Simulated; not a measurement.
# LaBe13: lattice vibrations and screening, part 2 of 4

Aim: for LaBe13, find the equilibrium cell, tighten the relaxation for response calculations, compute the phonons at Γ and, if it has a gap, its response to an electric field and read the electric field gradients at the nuclei.

DFT PBEsol, scalar-relativistic, plane waves, PAW. Earlier steps stand in the parts before.

## Step 3: Relaxing cell and atoms

input.yaml, as its differences from that of step 2:

```diff
@@ -37,3 +37,3 @@
 kpoints:
-  mp_grid: { grid: [4, 4, 4] }
+  mp_grid: { grid: [6, 6, 6] }
 hamiltonian:
@@ -46 +46,10 @@
   eigenvalues: true
+  write_density: true
+  write_potential: true
+  elf: true
+  volumetric_format: npy
+relax:
+  adjacent_minimum: "off"
+  f_tol: 0.005
+  max_steps: 80
+  cell: { stress_tol: 0.05 }
```

Command:

```console
$ dft run input.yaml --threads 8 --pin off --max-ram 22528MiB --backend cpu --events-out ev --progress --plain --runs-dir out
```

What it wrote:

```text
Warning: RAYON_NUM_THREADS=8 ignored (pool sized by the plan → 8); use --threads N
Engine: dft, x86_64-unknown-linux-gnu
Pseudopotentials: kind: paw
Pseudopotential: La, paw, valence charge 11, recommended cutoff 420 eV (normal), La.paw
Pseudopotential: Be, paw, valence charge 2, recommended cutoff 420 eV (normal), Be.paw
Functional definition: PBEsol
  exchange = pbesol_x
  correlation = pbesol_c
Crystal: 28 atoms, lattice volume = 281.822 Å³
Basis set: ecut = 420 eV, 5577 PW (Γ), exchange–correlation on 100×100×100 points (8 copies of the dense FFT grid, shifted against one another)
Bands: 65, of which v1, the nominal top of the filled ones, is band 37 counted from 1 (36 counted from 0)
Symmetry: 48 space group operations
Space group: Fm-3c (ITA 226), of the structure as read, at distance tolerance 6.6e-5 Å
k-points: 16 of 216
Non-local potential: La, projectors of the file, l = 0: 3, l = 1: 2, l = 2: 2, l = 3: 3
Non-local potential: Be, projectors of the file, l = 0: 2, l = 1: 2, l = 2: 1
PAW form: soft (Blöchl's): semilocal exchange-correlation on the pseudo side does not see the compensation charge
PAW frozen core: La, regenerated for the run's functional, and the local potential with it (the file was generated under x = pbe(κ = 0.804, μ = 0.2195149727645171), c = pbe(β = 0.06672455060314922))
PAW frozen core: Be, regenerated for the run's functional, and the local potential with it (the file was generated under x = pbe(κ = 0.804, μ = 0.2195149727645171), c = pbe(β = 0.06672455060314922))
PAW one-centre angular grid: La, 590 points (default); XC on 64 Gauss nodes
PAW one-centre angular grid: Be, 110 points (default); XC on 64 Gauss nodes
Initial density: superposition of atomic densities (neutral atoms: chi_scale 0, normalization atom), corrected by the library's trained network
Initial wavefunctions: pseudopotential atomic-orbital guess
Functional: x = pbesol(κ = 0.804, μ = 0.12345679012345678), c = pbesol(β = 0.046)
SCF iter   1: F=—  HF=-14675.389784 eV  |F-HF|=—  |Δ(HF+E_count)|=         —  Δρ=2.66e-3  dr2=4.21e-2  ethr=1.77e-3  ⟨swp⟩=10.4  Hψ=7457  notcnv=0  defer=27
preconditioner: auto → Kerker (q_TF=auto, 2.183 Å⁻¹)  [metal: Δε(μ)=0.079 eV  Ē_g=8.605 eV  σ=0.100 eV  W_gap=0.42  n_scr=58 (ndim 8)  ℏωp=18.5 eV  f_vac=0.000  D(μ)=5.24/eV (n_scr^D=26)]
SCF iter   2: F=—  HF=-14675.381492 eV  |F-HF|=—  |Δ(HF+E_count)|=   8.29e-3  Δρ=1.52e-3  dr2=1.34e-2  ethr=5.69e-5  ⟨swp⟩=1.2  Hψ=1211  notcnv=0  defer=91
SCF iter   3: F=—  HF=-14675.377361 eV  |F-HF|=—  |Δ(HF+E_count)|=   4.13e-3  Δρ=1.39e-4  dr2=7.62e-5  ethr=1.81e-5  ⟨swp⟩=2.0  Hψ=1216  notcnv=0  defer=91
SCF iter   4: F=—  HF=-14675.377252 eV  |F-HF|=—  |Δ(HF+E_count)|=   1.09e-4  Δρ=3.32e-5  dr2=6.00e-6  ethr=1.03e-7  ⟨swp⟩=2.1  Hψ=1301  notcnv=0  defer=91
SCF iter   5: F=—  HF=-14675.377251 eV  |F-HF|=—  |Δ(HF+E_count)|=   9.47e-7  Δρ=5.62e-6  dr2=1.25e-7  ethr=8.11e-9  ⟨swp⟩=2.0  Hψ=1060  notcnv=0  defer=89
SCF iter   6: F=-14675.377251 eV  HF=-14675.377251 eV  |F-HF|=6.33e-10  |Δ(HF+E_count)|=   3.02e-8  Δρ=7.37e-7  dr2=1.69e-9  ethr=1.35e-10  ⟨swp⟩=14.1  Hψ=7712  notcnv=0
SCF 1 converged in 6 iterations: F = -14675.377251 eV  dr2 = 1.69e-9
relax step   1: F+E_penalty+E_count = -14675.37725103 eV  Δ(F+E_penalty+E_count) = +0.000e0 eV  max|allowed force component| = 2.708e-2 eV/Å  Δτ_max = 0.0000 Å  P = -2.153 GPa  Ω = 281.822 Å³  (6 SCF iters, dr2 threshold 1.00e-7 eV, accepted)
Crystal: 28 atoms, lattice volume = 276.372 Å³
Basis set: ecut = 420 eV, 5329 PW (Γ), exchange–correlation on 100×100×100 points (8 copies of the dense FFT grid, shifted against one another)
Initial density: handed on by an earlier stage of this run
Initial wavefunctions: those handed on with the density
iter 1 solved again at ethr=5.22e-6 eV; its pass at ethr=3.10e-3 eV (dr2=3.87e-3 eV) is discarded
SCF iter   1: F=—  HF=-14675.414526 eV  |F-HF|=—  |Δ(HF+E_count)|=         —  Δρ=8.09e-4  dr2=3.73e-3  ethr=5.22e-6  ⟨swp⟩=2.2  Hψ=4455  notcnv=0
preconditioner: auto → Resta (q_TF=auto, 2.190 Å⁻¹)  ε∞=5.6  [insulator: Δε(μ)=0.103 eV  Ē_g=8.747 eV  σ=0.100 eV  W_gap=0.51  n_scr=58 (ndim 8)  ℏωp=18.7 eV  f_vac=0.000  D(μ)=5.25/eV (n_scr^D=26)  ε∞_Penn≈5.6]
SCF iter   2: F=—  HF=-14675.413578 eV  |F-HF|=—  |Δ(HF+E_count)|=   9.48e-4  Δρ=3.81e-4  dr2=6.63e-4  ethr=5.04e-6  ⟨swp⟩=2.8  Hψ=1415  notcnv=0
SCF iter   3: F=—  HF=-14675.413280 eV  |F-HF|=—  |Δ(HF+E_count)|=   2.98e-4  Δρ=6.18e-5  dr2=1.10e-5  ethr=8.96e-7  ⟨swp⟩=2.3  Hψ=1493  notcnv=0
SCF iter   4: F=-14675.413277 eV  HF=-14675.413277 eV  |F-HF|=4.63e-8  |Δ(HF+E_count)|=   2.79e-6  Δρ=9.35e-6  dr2=2.14e-7  ethr=3.78e-9  ⟨swp⟩=14.2  Hψ=8820  notcnv=0
SCF 2 converged in 4 iterations: F = -14675.413277 eV  dr2 = 2.14e-7
  Residual-converged pass: ⟨swp⟩=1.1  Hψ=1105  notcnv=0  max |occ|·‖R‖ = 7.0e-9 eV (tolerance 1.0e-8 eV)  dr2=2.14e-7  dr2_onsite=1.22e-8  max |Δocc| = 1.2e-10
relax step   2: F+E_penalty+E_count = -14675.41327671 eV  Δ(F+E_penalty+E_count) = -3.603e-2 eV  max|allowed force component| = 3.900e-2 eV/Å  Δτ_max = 0.0043 Å  P = -0.118 GPa  Ω = 276.372 Å³  energy of the carried Pulay correction = +7.069e-4 eV  (4 SCF iters, dr2 threshold 2.80e-6 eV, accepted)
Crystal: 28 atoms, lattice volume = 276.337 Å³
iter 1 solved again at ethr=4.41e-6 eV; its pass at ethr=3.10e-3 eV (dr2=3.26e-3 eV) is discarded
SCF iter   1: F=—  HF=-14675.416594 eV  |F-HF|=—  |Δ(HF+E_count)|=         —  Δρ=4.85e-4  dr2=3.27e-3  ethr=4.41e-6  ⟨swp⟩=1.6  Hψ=3127  notcnv=0
preconditioner: auto → Kerker (q_TF=auto, 2.190 Å⁻¹)  [metal: Δε(μ)=0.088 eV  Ē_g=8.735 eV  σ=0.100 eV  W_gap=0.45  n_scr=58 (ndim 8)  ℏωp=18.7 eV  f_vac=0.000  D(μ)=5.28/eV (n_scr^D=26)]
SCF iter   2: F=—  HF=-14675.416036 eV  |F-HF|=—  |Δ(HF+E_count)|=   5.59e-4  Δρ=2.80e-4  dr2=1.06e-3  ethr=4.41e-6  ⟨swp⟩=1.0  Hψ=1040  notcnv=0
SCF iter   3: F=—  HF=-14675.415764 eV  |F-HF|=—  |Δ(HF+E_count)|=   2.72e-4  Δρ=2.49e-5  dr2=2.51e-6  ethr=1.44e-6  ⟨swp⟩=2.1  Hψ=1397  notcnv=0
SCF iter   4: F=—  HF=-14675.415673 eV  |F-HF|=—  |Δ(HF+E_count)|=   9.10e-5  Δρ=5.76e-6  dr2=1.67e-7  ethr=1.28e-10  ⟨swp⟩=13.2  Hψ=7572  notcnv=0
SCF iter   5: F=-14675.415673 eV  HF=-14675.415673 eV  |F-HF|=1.17e-9  |Δ(HF+E_count)|=   5.73e-8  Δρ=6.42e-7  dr2=1.96e-9  ethr=1.28e-10  ⟨swp⟩=7.3  Hψ=4559  notcnv=0
SCF 3 converged in 5 iterations: F = -14675.415673 eV  dr2 = 1.96e-9
relax step   3: F+E_penalty+E_count = -14675.41567260 eV  Δ(F+E_penalty+E_count) = -2.396e-3 eV  max|allowed force component| = 1.552e-2 eV/Å  Δτ_max = 0.0031 Å  P = -0.057 GPa  Ω = 276.337 Å³  energy of the carried Pulay correction = +7.116e-4 eV  (5 SCF iters, dr2 threshold 9.51e-8 eV, accepted)
[... 9 lines left out ...]
relax step   4: F+E_penalty+E_count = -14675.41612286 eV  Δ(F+E_penalty+E_count) = -4.503e-4 eV  max|allowed force component| = 8.421e-5 eV/Å  Δτ_max = 0.0020 Å  P = +0.002 GPa  Ω = 276.270 Å³  energy of the carried Pulay correction = +7.203e-4 eV  (5 SCF iters, dr2 threshold 1.51e-8 eV, accepted)
Initial wavefunctions: pseudopotential atomic-orbital guess (no wavefunctions were taken with the density)
iter 1 solved again at ethr=1.00e-9 eV; its pass at ethr=3.10e-3 eV (dr2=7.43e-7 eV) is discarded
SCF iter   1: F=—  HF=-14675.415532 eV  |F-HF|=—  |Δ(HF+E_count)|=         —  Δρ=1.01e-5  dr2=3.07e-8  ethr=1.00e-9  ⟨swp⟩=4.9  Hψ=10841  notcnv=0
preconditioner: auto → Kerker (q_TF=auto, 2.190 Å⁻¹)  [metal: Δε(μ)=0.085 eV  Ē_g=8.729 eV  σ=0.100 eV  W_gap=0.44  n_scr=58 (ndim 8)  ℏωp=18.7 eV  f_vac=0.000  D(μ)=5.28/eV (n_scr^D=26)]
SCF iter   2: F=—  HF=-14675.415477 eV  |F-HF|=—  |Δ(HF+E_count)|=   5.50e-5  Δρ=5.31e-6  dr2=9.09e-9  ethr=4.15e-11  ⟨swp⟩=2.0  Hψ=1520  notcnv=0
SCF iter   3: F=-14675.415477 eV  HF=-14675.415477 eV  |F-HF|=1.27e-11  |Δ(HF+E_count)|=   2.16e-8  Δρ=3.86e-7  dr2=2.00e-10  ethr=1.00e-12  ⟨swp⟩=9.0  Hψ=5641  notcnv=0
SCF 5 converged in 3 iterations: F = -14675.415477 eV  dr2 = 2.00e-10
relax step   5: F+E_penalty+E_count = -14675.41547720 eV  Δ(F+E_penalty+E_count) = +6.457e-4 eV  max|allowed force component| = 6.293e-5 eV/Å  Δτ_max = 0.0000 Å  P = -0.002 GPa  Ω = 276.270 Å³  stress off target by 2.31e-3 GPa  SCF on the basis re-selected at this cell (its energy is not comparable with the rows above)  (3 SCF iters)
basis re-selected at this cell: Δ(F+E_penalty+E_count) = +6.457e-4 eV, ΔP = -0.004 GPa vs the last step (what re-selecting the basis moved, of the pressure what is left beyond the Pulay correction that the steps carried, after the strain that the cell walked since its last selection, with what the two solves' SCF thresholds leave and, on support functions, any second-order correction that the steps lacked; it is no measure of the basis error at this ecutwfc). This SCF's stress stands 2.31e-3 GPa from its target on what of the cell is left free (relax.cell.stress_tol is 5.00e-2 GPa) and its largest allowed force component is 6.29e-5 eV/Å (relax.f_tol is 5.00e-3 eV/Å): within both
SCF converged after 3 iterations
Free energy (F): -14675.415477 eV
Harris-Foulkes:  -14675.415477 eV  (|F-HF|=1.27e-11)
Internal energy: -14675.389097 eV  (E = F + TS)
E sigma→0 (E₀):  -14675.402287 eV
Entropy (-TS):   -0.026380 eV (-0.942 meV/atom)
Fermi energy:    8.275591 eV
--- Per-component energies (eV) ---
  E_band       = 76.881482
  E_kinetic    = 924.048852
  E_local      = -659.376143  (includes V_loc(G=0)·N_el)
  E_nonlocal   = 309.616114
  E_hartree    = 251.556719
  E_xc         = -787.616230
  E_vxc        = -836.158122  (∫ρ·V_xc dr)
  E_paw        = -12144.621431  (= ΣΔE_a)
  E_vpaw       = -164.362726  (= ΣTr[D̂ρ^β])
  E_aug_tail   = -0.000018  (compensation charges beyond the density's cutoff)
  E_ewald      = -2569.583793
  E_core_change = 0.586833  (= ΣΔE_core)
  E_smearing   = -0.026380  (= −TS)
  E_closure    = -0.000000  (closes the sum)
  Σ components = -14675.415477   (vs F -14675.415477, Δ=0.00e0)
--- Forces (eV/Å), atoms counted from 1 ---
  atom   1  La     0.00000000     0.00000000    -0.00000000
  atom   2  La    -0.00000000    -0.00000000     0.00000000
  atom   3  Be     0.00000000    -0.00000000     0.00000000
  atom   4  Be     0.00000000    -0.00000000    -0.00000000
  atom   5  Be     0.00006293    -0.00000000     0.00005918
  atom   6  Be    -0.00006293     0.00000000    -0.00005918
  atom   7  Be    -0.00006293    -0.00000000     0.00005918
  atom   8  Be     0.00006293     0.00000000    -0.00005918
  atom   9  Be    -0.00005918     0.00000000    -0.00006293
  atom  10  Be     0.00005918    -0.00000000     0.00006293
  atom  11  Be     0.00005918    -0.00000000    -0.00006293
  atom  12  Be    -0.00005918     0.00000000     0.00006293
  atom  13  Be     0.00005918     0.00006293    -0.00000000
  atom  14  Be    -0.00005918    -0.00006293     0.00000000
  atom  15  Be     0.00005918    -0.00006293    -0.00000000
  atom  16  Be    -0.00005918     0.00006293     0.00000000
  atom  17  Be    -0.00006293    -0.00005918    -0.00000000
  atom  18  Be     0.00006293     0.00005918     0.00000000
  atom  19  Be    -0.00006293     0.00005918    -0.00000000
  atom  20  Be     0.00006293    -0.00005918     0.00000000
  atom  21  Be     0.00000000     0.00005918     0.00006293
  atom  22  Be     0.00000000    -0.00005918    -0.00006293
  atom  23  Be    -0.00000000     0.00005918    -0.00006293
  atom  24  Be     0.00000000    -0.00005918     0.00006293
  atom  25  Be     0.00000000    -0.00006293    -0.00005918
  atom  26  Be    -0.00000000     0.00006293     0.00005918
  atom  27  Be    -0.00000000    -0.00006293     0.00005918
  atom  28  Be     0.00000000     0.00006293    -0.00005918
  max |Σ_I F_I| component: 2.36e-17 eV/Å
--- Stress (GPa, compression-positive) ---
       -0.002307      -0.000000      -0.000000
        0.000000      -0.002307      -0.000000
       -0.000000       0.000000      -0.002307
  P = ⅓ Tr σ = -0.0023 GPa (-0.023 kbar)
--- Band table (eV; the first three rows and the last of 16) ---
  k-point 0: bands = ["-23.2428", "-23.2383", "-7.2750", "-7.2750", "-7.2750", "-7.2004", "-7.2004", "-7.2004", "-1.4220", "0.3752", "0.9761", "0.9761", "0.9761", "2.4108", "2.4108", "3.0394", "3.0394", "3.0394", "3.7814", "3.7814", "3.7814", "3.8054", "5.1396", "5.8913", "5.8913", "5.8913", "5.8995", "5.8995", "6.5927", "6.5927", "6.5927", "7.3832", "7.3832", "7.3832", "8.3367", "8.3367", "8.3367", "9.2487", "9.2487", "9.2487", "9.5839", "9.5839", "9.5839", "9.7307", "9.7307", "9.9068", "10.4028", "10.4028", "10.4028", "10.6109", "11.0715", "11.1940", "11.1940", "11.3412", "11.3412", "11.3412", "11.5355", "11.5355", "11.5355", "12.1073", "12.1073", "12.1073", "12.1167", "12.1167", "12.1167"]
  k-point 1: bands = ["-23.2425", "-23.2386", "-7.2714", "-7.2704", "-7.2704", "-7.2071", "-7.2058", "-7.2058", "-1.3255", "0.0859", "1.0371", "1.0371", "1.3252", "2.1440", "2.1440", "2.5895", "3.4276", "3.4276", "3.5053", "3.8282", "3.8282", "4.3114", "5.4731", "5.4731", "5.6236", "5.9532", "5.9532", "5.9797", "6.5458", "6.5458", "6.5943", "6.9304", "7.3066", "7.3066", "7.8925", "8.2026", "8.2026", "8.6999", "8.8727", "8.8727", "9.5978", "9.5978", "9.9404", "10.1872", "10.3760", "10.3760", "10.5244", "10.5992", "10.5992", "10.9533", "11.1331", "11.3017", "11.3017", "11.3178", "11.5468", "11.5468", "11.5930", "11.5930", "11.6165", "12.0996", "12.1570", "12.1570", "12.1821", "12.1841", "12.1841"]
  k-point 2: bands = ["-23.2416", "-23.2394", "-7.2607", "-7.2575", "-7.2575", "-7.2240", "-7.2202", "-7.2202", "-1.0611", "-0.3101", "1.2091", "1.2091", "1.6858", "1.7816", "1.7816", "2.0835", "3.5055", "3.9817", "3.9817", "4.1186", "4.1186", "4.8546", "4.8710", "4.8710", "5.6001", "5.8830", "5.8830", "6.2243", "6.2386", "6.2386", "6.5836", "6.8044", "6.9458", "6.9458", "7.4631", "7.9674", "8.1325", "8.1325", "8.4815", "8.4815", "10.1966", "10.2534", "10.2534", "10.3411", "10.7747", "10.7747", "10.8637", "10.9972", "10.9972", "11.1737", "11.2165", "11.2950", "11.2950", "11.3277", "11.7045", "11.7045", "11.8465", "12.0396", "12.1088", "12.1088", "12.2578", "12.2578", "12.3847", "12.5196", "12.5196"]
  k-point 15: bands = ["-23.2409", "-23.2401", "-7.2971", "-7.2903", "-7.2638", "-7.2168", "-7.1910", "-7.1874", "-0.5916", "-0.4558", "0.4313", "0.7928", "1.3471", "2.0500", "2.9220", "3.0856", "3.3122", "3.6333", "3.8112", "3.8320", "4.7045", "4.8489", "4.8973", "5.1362", "5.1820", "5.1867", "5.7041", "5.8546", "5.9494", "6.1361", "6.4303", "6.6090", "6.7164", "7.1059", "7.2314", "7.4155", "8.3454", "8.4499", "9.0971", "9.3323", "9.7616", "9.9133", "10.3843", "10.4455", "10.5729", "10.8226", "10.8497", "11.1097", "11.1939", "11.2159", "11.2786", "11.2913", "11.4049", "11.4168", "11.6726", "11.6738", "11.7851", "12.1239", "12.1253", "12.3454", "12.4374", "12.6613", "13.0245", "13.1829", "13.4510"]
--- Relaxed structure (4 steps of the walk, 4 accepted, 1 SCFs on fresh bases) ---
  F+E_penalty+E_count = -14675.41547720 eV   max|allowed force component| = 6.293e-5 eV/Å   (the final SCF, on the basis selected at the relaxed cell)
  cell:  # Å, volume = 276.2700 Å³
    - [-9.55382256167923e-35, 5.16933397200187, 5.16933397200187]
    - [5.16933397200187, -4.203681927138861e-34, 5.16933397200187]
    - [5.16933397200187, 5.16933397200187, -5.732293537007537e-35]
  atoms:
    - { symbol: La, position: [0.25, 0.25, 0.25] }
    - { symbol: La, position: [0.7500000000000002, 0.7500000000000002, 0.7500000000000002] }
    - { symbol: Be, position: [0.5, 0.5, 0.5] }
    - { symbol: Be, position: [1.6370416057748188e-20, -2.9764392832269716e-21, -4.464658924840378e-21] }
    - { symbol: Be, position: [0.7873576770385615, 0.5631383731648345, 0.21264232296143837] }
    - { symbol: Be, position: [0.21264232296143842, 0.436861626835166, 0.7873576770385614] }
    - { symbol: Be, position: [0.5631383731648343, 0.7873576770385617, 0.43686162683516583] }
    - { symbol: Be, position: [0.4368616268351658, 0.21264232296143865, 0.5631383731648342] }
    - { symbol: Be, position: [0.2873576770385613, 0.9368616268351662, 0.7126423229614388] }
    - { symbol: Be, position: [0.7126423229614387, 0.06313837316483423, 0.28735767703856135] }
    - { symbol: Be, position: [0.9368616268351659, 0.2873576770385615, 0.06313837316483406] }
    - { symbol: Be, position: [0.063138373164834, 0.7126423229614389, 0.9368616268351662] }
    - { symbol: Be, position: [0.21264232296143837, 0.7873576770385615, 0.5631383731648345] }
    - { symbol: Be, position: [0.7873576770385615, 0.21264232296143842, 0.436861626835166] }
    - { symbol: Be, position: [0.4368616268351657, 0.5631383731648343, 0.7873576770385617] }
    - { symbol: Be, position: [0.5631383731648343, 0.4368616268351658, 0.2126423229614387] }
    - { symbol: Be, position: [0.7126423229614387, 0.2873576770385613, 0.9368616268351662] }
    - { symbol: Be, position: [0.2873576770385614, 0.7126423229614386, 0.06313837316483428] }
    - { symbol: Be, position: [0.06313837316483406, 0.9368616268351659, 0.2873576770385615] }
    - { symbol: Be, position: [0.9368616268351659, 0.063138373164834, 0.7126423229614389] }
    - { symbol: Be, position: [0.5631383731648345, 0.21264232296143837, 0.7873576770385615] }
    - { symbol: Be, position: [0.436861626835166, 0.7873576770385615, 0.21264232296143837] }
    - { symbol: Be, position: [0.7873576770385617, 0.4368616268351657, 0.5631383731648342] }
    - { symbol: Be, position: [0.21264232296143865, 0.5631383731648343, 0.4368616268351658] }
    - { symbol: Be, position: [0.9368616268351662, 0.7126423229614387, 0.2873576770385614] }
    - { symbol: Be, position: [0.06313837316483425, 0.2873576770385614, 0.7126423229614386] }
    - { symbol: Be, position: [0.2873576770385615, 0.06313837316483409, 0.936861626835166] }
    - { symbol: Be, position: [0.7126423229614389, 0.9368616268351659, 0.06313837316483395] }
```

It took 49 s on 8 threads of Intel Xeon at 2.50GHz (Skylake/Cascade Lake), shared host; peak memory 1.5 GiB.

Relaxation path:

```csv
step,E - E(step 1) (eV/cell),largest force component (eV/Å),pressure (GPa),volume (Å³)
1,0.0000,0.0271,-2.15,281.82
2,-0.0360,0.0390,-0.12,276.37
3,-0.0384,0.0155,-0.06,276.34
4,-0.0389,0.0001,0.00,276.27
5,-0.0382,0.0001,0.00,276.27
```

Step 1 is the start. Step 5 repeats the geometry before it on a plane-wave basis chosen anew for that cell, so its energy need not be comparable with the rows above.

|  | before | after | change |
| --- | --- | --- | --- |
| a (Å) | 7.359 | 7.311 | -0.7 % |
| b (Å) | 7.359 | 7.311 | -0.7 % |
| c (Å) | 7.359 | 7.311 | -0.7 % |
| volume (Å³/atom) | 10.07 | 9.87 | -2.0 % |
| shortest distance (Å) | 2.165 | 2.151 | -0.7 % |
| space group (0.01 Å) | Fm-3c | Fm-3c | same |

Forces and stress were held to the start's 48 operations: a distortion of lower symmetry was not tested.

Density in a lattice plane of the grid's cell (edges 7.31 and 7.31 Å, at 0.063 of the third edge), which holds Be.

Ten even steps from '0' (0.08 e/Å³) to '9' (0.52 e/Å³):
```
345443101322223344444444
445444311332222334444444
555444433333222333444444
444444444333222223344334
444444444333222222333212
244444444333222222233300
233333334333222222223332
333222233333222222222333
222222222222222222222222
111111111112222222222222
111112221111222333333322
211124553211123333333333
321124797421122322344443
332113699731122310134444
433212367642112331134444
443321223432112344444444
444332111111112344444444
544443221111122344445544
454444322111122344445544
345443223221123344444543
```
Columns run along the first of these edges and rows up along the second, over one cell in 24 and 20 even steps from the bottom left corner. Atoms in the plane (fractional): Be at (0.71, 0.29), Be at (0.94, 0.71), Be at (0.29, 0.94).

ELF in the same plane.

Ten even steps from ' ' (0.00) to '@' (0.72):
```
  ::**%%##::      ==%%%%%%%%@@@@@@%%%%%%%%%%++..
====**%%%%++..    ::##@@%%##%%@@@@@@@@%%%%%%%%**
%%%%%%%%%%%%**--::==##%%%%##**##@@@@@@%%######%%
%%@@@@@@%%%%%%%%%%%%%%%%%%##**++##@@@@%%++::::++
==%%@@@@%%%%%%@@@@@@@@%%%%##**++**%%@@%%==      
  **@@@@%%####%%@@@@@@%%##****++**##%%%%##::    
  ==%%@@%%##**##@@@@@@##****++++++**##%%%%**::  
==++##%%%%##****%%@@@@##**++**++++++**##%%%%%%++
##****++++++++++**%%%%%%########****++++**%%%%%%
##**==--::::::::--++##%%%%%%%%%%%%####****##%%%%
##++--::..::::::..::==**%%%%@@%%%%%%%%%%##%%%%%%
%%**--....--====::....--**####**++##%%@@@@@@@@@@
%%##==::..--**##**--..::==**++::  ..==%%@@@@@@@@
##**++--::::++####++--..--++**::      --%%@@@@%%
******++--::--==**++--::::++##**::    ..**%%%%%%
%%######**==::::----::..::==##%%##==----**%%%%%%
%%%%@@@@%%##==--::......::==##%%@@@@%%##%%%%%%%%
%%@@@@@@@@%%##++==--::::--++**##%%@@@@@@%%######
++%%@@@@%%**++++****++++++********%%@@@@%%**----
..==%%%%**::  ..==########%%%%%%####%%%%%%**::  
```
Columns run along the first of these edges and rows up along the second, over one cell in 24 and 20 even steps from the bottom left corner. Atoms in the plane (fractional): Be at (0.71, 0.29), Be at (0.94, 0.71), Be at (0.29, 0.94).

Both are smooth fields of the valence electrons: close to the nuclei they are not physical.

The highest ELF values outside the cores: 0.74 on the Be–Be line, 1.1 Å from Be; 0.71 between the atoms, 1.3 Å from Be.

(Continued in part 3 of 4.)
